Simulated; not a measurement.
# C2H6BI: trial inputs and their diagnosis

4 inputs were typed for C2H6BI. Each is run as it stands; the log then has to tell whether the result can be used.

Computed with an electronic-structure code, Gaussian basis. Level: the settings change from run to run.

**1. The geometry**

An earlier PBE0-D4 in a triple-zeta def2 set relaxation fixed the geometry. I takes a core potential in def2 sets; no spin-orbit term is included.

SMILES `CB(C)I`, 10 atoms, charge 0, spin multiplicity 1.

Atoms are counted from 1 here; the program's logs count them from 0.

Bond lengths: C1–B2 1.553 Å, C1–H5 1.088 Å, C1–H6 1.098 Å, C1–H7 1.097 Å, B2–C3 1.557 Å, B2–I4 2.155 Å, C3–H8 1.093 Å, C3–H9 1.095 Å, C3–H10 1.095 Å. Angles: B2–C1–H5 116.0°, B2–C1–H6 108.5°, B2–C1–H7 109.0°, H5–C1–H6 108.8°, H5–C1–H7 109.0°, H6–C1–H7 105.0°, C1–B2–C3 124.2°, C1–B2–I4 118.8°, C3–B2–I4 117.0°, B2–C3–H8 113.0°, B2–C3–H9 110.4°, B2–C3–H10 110.5°, H8–C3–H9 108.6°, H8–C3–H10 108.6°, H9–C3–H10 105.3°.

**2. Try 1**

Contents of in.yaml:

```yaml
crystal:
  periodic: [false, false, false]
  atoms:
    - {symbol: C, position_ang: [-0.474453, 1.336680, -0.677742]}
    - {symbol: B, position_ang: [-0.304676, -0.348592, -0.280120]}
    - {symbol: C, position_ang: [0.792043, -0.965521, 0.926828]}
    - {symbol: I, position_ang: [-1.666293, -1.962286, -1.449338]}
    - {symbol: H, position_ang: [-1.270781, 1.599120, -1.562618]}
    - {symbol: H, position_ang: [-0.797679, 1.947209, 0.339541]}
    - {symbol: H, position_ang: [0.627077, 1.788013, -0.983623]}
    - {symbol: H, position_ang: [1.448066, -0.086932, 1.470620]}
    - {symbol: H, position_ang: [0.176610, -1.584638, 1.788291]}
    - {symbol: H, position_ang: [1.563157, -1.780173, 0.431186]}
basis:
  gaussian: {orbitals: def2-TZVPP, fitting: {mean_field: cc-pVTZ-jkfit}}
hamiltonian: {xc: {name: PBEsol}, dispersion: d4}
```

Started as:

```console
dft run in.yaml --threads 4 --pin off --events-out ev --progress --plain --max-ram 10444MiB
```

The program printed:

```text
Functional definition: PBEsol
  name "PBEsol"
  cite "Perdew et al., Phys. Rev. Lett. 100, 136406 (2008) doi:10.1103/PhysRevLett.100.136406"
  cite "Perdew, Burke & Ernzerhof, Phys. Rev. Lett. 77, 3865 (1996) doi:10.1103/PhysRevLett.77.3865"
  parent pbesol
  exchange = pbesol_x
  correlation = pbesol_c
Error: <dir> the basis set cc-pVTZ-JKFIT has no functions for I
```

It took 0.05 s on 4 threads of Arm Neoverse V1, shared host.

What is wrong: The program refused the input. The fitting set named has no entry for an element of this molecule. Cure: leave the fitting key out, or name a set that covers all elements and suits the basis. Its coordinates are also moved off the relaxed structure.

**3. Try 2**

Contents of in.yaml:

```yaml
crystal:
  periodic: [true, true, true]
  atoms:
    - {symbol: C, position_ang: [-0.423619, 1.193464, -0.605127]}
    - {symbol: B, position_ang: [-0.272032, -0.311243, -0.250107]}
    - {symbol: C, position_ang: [0.707181, -0.862073, 0.827525]}
    - {symbol: I, position_ang: [-1.487762, -1.752041, -1.294052]}
    - {symbol: H, position_ang: [-1.134626, 1.427786, -1.395195]}
    - {symbol: H, position_ang: [-0.712214, 1.738579, 0.303161]}
    - {symbol: H, position_ang: [0.559890, 1.596440, -0.878235]}
    - {symbol: H, position_ang: [1.292916, -0.077618, 1.313054]}
    - {symbol: H, position_ang: [0.157687, -1.414855, 1.596688]}
    - {symbol: H, position_ang: [1.395676, -1.589441, 0.384988]}
basis:
  gaussian: {orbitals: def2-SVP, nuclear_model: gaussian}
hamiltonian: {xc: {name: r2SCAN}}
output: {forces: true}
```

Launched as before.

The program printed:

```text
Error: YAML parse error: error: line 2 column 3: crystal: missing field `lattice` (a structure is typed as `lattice` and `atoms`, a molecule's as `atoms` in Å alone, or read from a run's directory, `checkpoint`)
 --> <input>:2:3
  |
1 | crystal:
2 |   periodic: [true, true, true]
  |   ^ crystal: missing field `lattice` (a structure is typed as `lattice` and `atoms`, a molecule's as `atoms` in Å alone, or read from a run's directory, `checkpoint`)
3 |   atoms:
4 |     - {symbol: C, position_ang: [-0.423619, 1.193464, -0.605127]}
  |
```

Run time: 0.05 s. Hardware: 4 threads of Arm Neoverse V1, shared host.

**Diagnosis.** Refused before any calculation. The molecule is marked periodic without a cell. Fix: set periodic to false, or give a lattice.

**4. Try 3**

Contents of in.yaml:

```yaml
crystal:
  periodic: [true, true, true]
  atoms:
    - {symbol: C, position_ang: [-0.393400, 1.205370, -0.581456]}
    - {symbol: B, position_ang: [-0.317463, -0.294764, -0.228927]}
    - {symbol: C, position_ang: [0.670521, -0.882556, 0.861481]}
    - {symbol: I, position_ang: [-1.409430, -1.700990, -1.249198]}
    - {symbol: H, position_ang: [-1.096556, 1.427830, -1.368734]}
    - {symbol: H, position_ang: [-0.711704, 1.735591, 0.318745]}
    - {symbol: H, position_ang: [0.609035, 1.617638, -0.847499]}
    - {symbol: H, position_ang: [1.316015, -0.049305, 1.313349]}
    - {symbol: H, position_ang: [0.145986, -1.443649, 1.565833]}
    - {symbol: H, position_ang: [1.354905, -1.585837, 0.422350]}
basis:
  gaussian: {orbitals: ANO-RCC-VTZP}
hamiltonian: {xc: {name: revPBE0}, dispersion: d4}
```

The command is unchanged.

The program printed:

```text
Error: YAML parse error: error: line 2 column 3: crystal: missing field `lattice` (a structure is typed as `lattice` and `atoms`, a molecule's as `atoms` in Å alone, or read from a run's directory, `checkpoint`)
 --> <input>:2:3
  |
1 | crystal:
2 |   periodic: [true, true, true]
  |   ^ crystal: missing field `lattice` (a structure is typed as `lattice` and `atoms`, a molecule's as `atoms` in Å alone, or read from a run's directory, `checkpoint`)
3 |   atoms:
4 |     - {symbol: C, position_ang: [-0.393400, 1.205370, -0.581456]}
  |
```

Wall time 0.05 s (4 threads of Arm Neoverse V1, shared host).

Diagnosis: The program refused the input. The molecule is marked periodic without a cell. Its coordinates are also moved off the relaxed structure. Cure: set periodic to false, or give a lattice.

**5. Try 4**

Contents of in.yaml:

```yaml
crystal:
  periodic: [false, false, false]
  atoms:
    - {symbol: C, position_ang: [-0.251314, 0.814054, -0.337393]}
    - {symbol: B, position_ang: [-0.173223, -0.188077, -0.154269]}
    - {symbol: C, position_ang: [0.492526, -0.614495, 0.561640]}
    - {symbol: I, position_ang: [-0.860025, -1.199847, -0.795542]}
    - {symbol: H, position_ang: [-0.820852, 0.991868, -0.949239]}
    - {symbol: H, position_ang: [-0.475418, 1.198465, 0.209227]}
    - {symbol: H, position_ang: [0.358262, 0.944118, -0.614496]}
    - {symbol: H, position_ang: [0.783113, -0.074118, 0.782761]}
    - {symbol: H, position_ang: [0.081155, -1.000979, 0.982612]}
    - {symbol: H, position_ang: [0.954862, -1.087026, 0.261430]}
basis:
  gaussian: {orbitals: def2-TZVP}
total_charge: 1
magnetization: {spin_polarized: true, initial_magnetization: 1}
hamiltonian: {xc: {name: B2PLYP}}
scf: {lower_state_search: full}
```

Same command.

The program printed, cut to the lines that bear on the results:

```text
Functional definition: B2PLYP
  name "B2PLYP"
  cite "Grimme, J. Chem. Phys. 124, 034108 (2006) doi:10.1063/1.2148954"
  cite "Becke, Phys. Rev. A 38, 3098 (1988) doi:10.1103/PhysRevA.38.3098"
  cite "Lee, Yang & Parr, Phys. Rev. B 37, 785 (1988) doi:10.1103/PhysRevB.37.785"
[...]
1338 factors; integrals over basis functions are off by at most 5.7e-4 eV
[...]
mean field -10857.75830965 eV, -399.0152582268 hartree, gradient 5.2e-6 eV, S^2 0.755133; 4 other end points of the search recorded, 0 dependent functions left out
7 core orbitals not correlated: weight in the atoms' cores, before any rotation towards them, 1.000 or more for the frozen orbitals, at most 0.000 for the correlated occupied ones
reference -10857.75843990 eV, -399.0152630135 hartree; 17, 16 occupied and 155, 156 virtual orbitals, 1338 factors
second order -30.50482452 eV of doubles, -0.00000000 eV of singles
Total energy: -10865.99474252 eV, -399.3179415520 hartree
```

Run time: 21 s. Hardware: 4 threads of Arm Neoverse V1, shared host; peak memory 0.75 GiB.

Diagnosis: The run converged, but a converged run isn't a right one. The geometry is squeezed well below its size. The shortest distance is 0.65 Å (C3–H8), against 1.09 Å in the relaxed molecule. It also asks for charge 1 and multiplicity 2, another species or state than the molecule above. Its coordinates are also moved off the relaxed structure. Its energy is no property of the relaxed molecule. To mend it, use the relaxed coordinates, and set charge and spin to those of the species named.

**6. How the tries ended**

| try | level | ended | cause | time |
| --- | --- | --- | --- | --- |
| 1 | PBEsol/def2-TZVPP | refused | the fitting set named has no entry for an element of this molecule | 0.05 s |
| 2 | r2SCAN/def2-SVP | refused | the molecule is marked periodic without a cell | 0.05 s |
| 3 | revPBE0/ANO-RCC-VTZP | refused | the molecule is marked periodic without a cell | 0.05 s |
| 4 | B2PLYP/def2-TZVP | converged | the geometry is squeezed well below its size | 21 s |

3 refused, 1 converged. A refusal costs next to no computing time. The dangerous case is the input that converges on a wrong geometry, charge, spin, basis or grid: often only a look at the input shows it.
